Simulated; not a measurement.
# The cobalt atom (quartet): from Hartree-Fock to the top rungs, def2-TZVP

Aim: climb from Hartree-Fock through coupled cluster and multireference methods for the cobalt atom (quartet) at one geometry and basis, and see what each rung misses.

The runs use an electronic-structure code, Gaussian basis; def2-TZVP, core rule «outside noble gas», up to 9 orbitals frozen.

To be run: UHF; CCSD(T) on ROHF; CCSD(T) on UHF; CISD; CCSDT(Q) on ROHF; CCSDT(Q) on UHF; CASSCF and MRCISD+Q, 9 electrons in 6 orbitals; CASSCF and MRCISD+Q(relaxed), 9 electrons in 6 orbitals; CASSCF and NEVPT4(SD), 9 electrons in 6 orbitals; CASSCF and NEVPT2, 9 electrons in 6 orbitals.

## (1) The atom

A free atom, in its lowest state of this spin that the program finds.

1 atom, charge 0, spin multiplicity 4.

In the tables R marks a restricted open-shell determinant and U an unrestricted one; 'valence' is the active space of 9 electrons in 6 orbitals; energies count from the table's Hartree-Fock row.

## (2) UHF

The input, in.yaml:

```yaml
crystal:
  periodic: [false, false, false]
  atoms:
    - {symbol: Co, position_ang: [0.000000, 0.000000, 0.000000]}
basis:
  gaussian: {orbitals: def2-TZVP}
magnetization: {spin_polarized: true, initial_magnetization: 3}
hamiltonian: {xc: hf}
output: {orbitals: {seedname: orbitals}}
```

The run is started by

```console
$ dft run in.yaml --threads 1 --pin off --events-out ev --progress --plain --max-ram 2393MiB
```

The log of the run:

```text
Functional definition: HF
  name "HF"
  cite "Fock, Z. Phys. 61, 126 (1930) doi:10.1007/BF01340294"
  parent pbe
  exchange = exact_x
  correlation = 0
302 factors; integrals over basis functions are off by at most 7.1e-5 eV
mean field evaluation 1: about -37585.2268 eV, gradient 3.6e1 eV
mean field evaluation 2: about -37585.2398 eV, gradient 3.6e1 eV
mean field evaluation 4: about -37587.5932 eV, gradient 2.6e0 eV
mean field evaluation 8: about -37587.6700 eV, gradient 2.4e-1 eV
mean field evaluation 16: about -37587.7660 eV, gradient 9.8e-1 eV
mean field evaluation 32: about -37584.4516 eV, gradient 1.2e0 eV
mean field evaluation 64: about -37579.3410 eV, gradient 2.7e1 eV
mean field evaluation 96: about -37587.7324 eV, gradient 1.4e0 eV
mean field evaluation 128: about -37587.5618 eV, gradient 2.3e0 eV
mean field evaluation 160: about -37589.6690 eV, gradient 2.8e-1 eV
mean field evaluation 192: about -37589.2346 eV, gradient 1.2e-1 eV
mean field evaluation 224: about -37587.9293 eV, gradient 6.4e-1 eV
mean field evaluation 256: about -37588.0580 eV, gradient 3.1e-1 eV
mean field evaluation 288: about -37588.0370 eV, gradient 1.4e0 eV
mean field evaluation 320: about -37588.0430 eV, gradient 4.4e-1 eV
mean field -37589.67734553 eV, -1381.3951632499 hartree, gradient 7.8e-5 eV, S^2 3.759510; 6 other end points of the search recorded, 0 dependent functions left out
reference -37589.67734553 eV, -1381.3951632499 hartree; 15, 12 occupied and 30, 33 virtual orbitals, 302 factors
Total energy: -37589.67734553 eV, -1381.3951632499 hartree
```

Wall time 0.75 s (1 thread of AMD EPYC 9R45, shared host).

From the report: ⟨S²⟩ of the determinant 3.760 (pure quartet: 3.75).

## (3) CCSD(T) on ROHF

The input, in.yaml:

```yaml
crystal:
  periodic: [false, false, false]
  atoms:
    - {symbol: Co, position_ang: [0.000000, 0.000000, 0.000000]}
basis:
  gaussian: {orbitals: def2-TZVP}
magnetization: {spin_polarized: false, initial_magnetization: 3}
correlation: {method: ccsd_t, electrons: outside_noble_gas}
```

The command is unchanged.

The log of the run, cut to the lines that bear on the results:

```text
Functional definition: HF
  name "HF"
  cite "Fock, Z. Phys. 61, 126 (1930) doi:10.1007/BF01340294"
  parent pbe
[...]
302 factors; integrals over basis functions are off by at most 7.1e-5 eV
[...]
mean field -37589.49883390 eV, -1381.3886030685 hartree, gradient 3.9e-6 eV, S^2 3.750000; 17 other end points of the search recorded, 0 dependent functions left out
[...]
determinant -37589.49883390 eV, -1381.3886030685 hartree, with singles and doubles -37595.12910960 eV, -1381.5955118839 hartree
determinant -37589.06971458 eV, -1381.3728332241 hartree, with singles and doubles -37594.85701705 eV, -1381.5855126674 hartree
determinant -37587.94942025 eV, -1381.3316631671 hartree, with singles and doubles -37594.41972837 eV, -1381.5694426045 hartree
determinant -37587.79830785 eV, -1381.3261098888 hartree, with singles and doubles -37593.76570278 eV, -1381.5454076075 hartree
determinant -37587.56913918 eV, -1381.3176880953 hartree, with singles and doubles -37594.15213761 eV, -1381.5596088255 hartree
determinant -37586.40240959 eV, -1381.2748115739 hartree, with singles and doubles -37593.15936578 eV, -1381.5231251339 hartree
determinant -37589.49883390 eV, -1381.3886030685 hartree, with singles and doubles -37595.12984146 eV, -1381.5955387796 hartree
determinant -37589.06971458 eV, -1381.3728332241 hartree, with singles and doubles -37594.89413119 eV, -1381.5868765869 hartree
9 core orbitals not correlated: weight in the atoms' cores, before any rotation towards them, 1.000 or more for the frozen orbitals, at most 0.000 for the correlated occupied ones
reference -37589.49883390 eV, -1381.3886030685 hartree; 6, 3 occupied and 30, 33 virtual orbitals, 302 factors
second order -5.34487203 eV of doubles, -0.02855794 eV of singles
cycle   1  -5.63100692 eV  change    6.4e-7 eV  update   8.6e-7
perturbative correction -0.13874771 eV, -0.0050988844 hartree
Total energy: -37595.26858854 eV, -1381.6006376405 hartree
```

Wall time 3.7 s (1 thread of AMD EPYC 9R45, shared host).

From the report: correlation -5.7698 eV; T1 0.023; largest double amplitude 0.12.

## (4) CCSD(T) on UHF

The input, in.yaml:

```yaml
crystal:
  periodic: [false, false, false]
  atoms:
    - {symbol: Co, position_ang: [0.000000, 0.000000, 0.000000]}
basis:
  gaussian: {orbitals: def2-TZVP}
magnetization: {spin_polarized: true, initial_magnetization: 3}
correlation: {method: ccsd_t, electrons: outside_noble_gas}
```

Same command.

The log of the run, cut to the lines that bear on the results:

```text
Functional definition: HF
  name "HF"
  cite "Fock, Z. Phys. 61, 126 (1930) doi:10.1007/BF01340294"
  parent pbe
[...]
302 factors; integrals over basis functions are off by at most 7.1e-5 eV
[...]
mean field -37589.67734553 eV, -1381.3951632499 hartree, gradient 2.3e-6 eV, S^2 3.759510; 17 other end points of the search recorded, 0 dependent functions left out
determinant -37589.67734553 eV, -1381.3951632499 hartree, with singles and doubles -37595.24119585 eV, -1381.5996309776 hartree
determinant -37589.23472191 eV, -1381.3788971316 hartree, with singles and doubles -37594.95116429 eV, -1381.5889725147 hartree
determinant -37588.06134148 eV, -1381.3357761963 hartree, with singles and doubles -37594.51034932 eV, -1381.5727728631 hartree
determinant -37587.93059363 eV, -1381.3309713013 hartree, with singles and doubles -37593.81974831 eV, -1381.5473937441 hartree
[...]
determinant -37584.54466943 eV, -1381.2065408821 hartree, with singles and doubles -37589.92574982 eV, -1381.4042919390 hartree
determinant -37584.38744421 eV, -1381.2007629619 hartree, with singles and doubles -37590.75314185 eV, -1381.4346980352 hartree
determinant -37589.67734553 eV, -1381.3951632499 hartree, with singles and doubles -37595.24198525 eV, -1381.5996599875 hartree
determinant -37589.23472191 eV, -1381.3788971316 hartree, with singles and doubles -37594.98296157 eV, -1381.5901410429 hartree
9 core orbitals not correlated: weight in the atoms' cores, before any rotation towards them, 1.000 or more for the frozen orbitals, at most 0.000 for the correlated occupied ones
reference -37589.67734553 eV, -1381.3951632499 hartree; 6, 3 occupied and 30, 33 virtual orbitals, 302 factors
second order -5.32776821 eV of doubles, -0.00000000 eV of singles
cycle   1  -5.56463935 eV  change    3.6e-7 eV  update   7.5e-7
perturbative correction -0.13764727 eV, -0.0050584438 hartree
Total energy: -37595.37963215 eV, -1381.6047184181 hartree
```

It took 4 s on 1 thread of AMD EPYC 9R45, shared host.

From the report: ⟨S²⟩ of the determinant 3.760 (pure quartet: 3.75); correlation -5.7023 eV; T1 0.019; largest double amplitude 0.12.

## (5) CISD

The input, in.yaml:

```yaml
crystal:
  periodic: [false, false, false]
  atoms:
    - {symbol: Co, position_ang: [0.000000, 0.000000, 0.000000]}
basis:
  gaussian: {orbitals: def2-TZVP}
magnetization: {spin_polarized: false, initial_magnetization: 3}
correlation: {active_space: {ras: {orbitals: [3, 3, 30], electrons: 9, max_holes: 2, max_particles: 2}, fixed_orbitals: true}}
```

Launched as before.

The log of the run, cut to the lines that bear on the results:

```text
Functional definition: HF
  name "HF"
  cite "Fock, Z. Phys. 61, 126 (1930) doi:10.1007/BF01340294"
  parent pbe
[...]
302 factors; integrals over basis functions are off by at most 7.1e-5 eV
[...]
mean field -37589.49883390 eV, -1381.3886030685 hartree, gradient 1.6e-6 eV, S^2 3.750000; 15 other end points of the search recorded, 0 dependent functions left out
reference -37589.49883390 eV, -1381.3886030685 hartree; 15, 12 occupied and 30, 33 virtual orbitals, 302 factors
state -37594.82562672 eV, -1381.5843590939 hartree
Total energy: -37594.82562672 eV, -1381.5843590939 hartree
```

Wall time 2.6 s (1 thread of AMD EPYC 9R45, shared host).

From the report: 14,011 determinants.

## (6) CCSDT(Q) on ROHF

The input, in.yaml:

```yaml
crystal:
  periodic: [false, false, false]
  atoms:
    - {symbol: Co, position_ang: [0.000000, 0.000000, 0.000000]}
basis:
  gaussian: {orbitals: def2-TZVP}
magnetization: {spin_polarized: false, initial_magnetization: 3}
correlation: {method: ccsdt_q, electrons: outside_noble_gas}
```

Launched as before.

The log of the run, cut to the lines that bear on the results:

```text
Functional definition: HF
  name "HF"
  cite "Fock, Z. Phys. 61, 126 (1930) doi:10.1007/BF01340294"
  parent pbe
[...]
448 factors; integrals over basis functions are off by at most 3.7e-8 eV
[...]
mean field -37589.49883426 eV, -1381.3886030815 hartree, gradient 4.2e-6 eV, S^2 3.750000; 17 other end points of the search recorded, 0 dependent functions left out
[...]
determinant -37589.49883426 eV, -1381.3886030815 hartree, with singles and doubles -37595.12909581 eV, -1381.5955113773 hartree
determinant -37589.06971493 eV, -1381.3728332370 hartree, with singles and doubles -37594.85700114 eV, -1381.5855120825 hartree
determinant -37587.94942091 eV, -1381.3316631911 hartree, with singles and doubles -37594.41973705 eV, -1381.5694429236 hartree
determinant -37587.79830820 eV, -1381.3261099016 hartree, with singles and doubles -37593.76568694 eV, -1381.5454070253 hartree
[...]
determinant -37586.40241017 eV, -1381.2748115950 hartree, with singles and doubles -37593.15937438 eV, -1381.5231254499 hartree
determinant -37589.49883426 eV, -1381.3886030815 hartree, with singles and doubles -37595.12982755 eV, -1381.5955382683 hartree
determinant -37589.06971493 eV, -1381.3728332370 hartree, with singles and doubles -37594.89411760 eV, -1381.5868760873 hartree
9 core orbitals not correlated: weight in the atoms' cores, before any rotation towards them, 1.000 or more for the frozen orbitals, at most 0.000 for the correlated occupied ones
reference -37589.49883426 eV, -1381.3886030815 hartree; 6, 3 occupied and 30, 33 virtual orbitals, 448 factors
second order -5.34488055 eV of doubles, -0.02855796 eV of singles
cycle   1  -5.40715927 eV  change   -3.3e-2 eV  update   7.9e-2
[...]
cycle  24  -5.78077860 eV  change    1.3e-8 eV  update   7.7e-7
perturbative correction -0.00223087 eV, -0.0000819831 hartree
Total energy: -37595.28184374 eV, -1381.6011247600 hartree
```

It took 11 s on 1 thread of AMD EPYC 9R45, shared host.

From the report: correlation -5.7830 eV; T1 0.024; largest double amplitude 0.13.

[end of part 1 of 2]
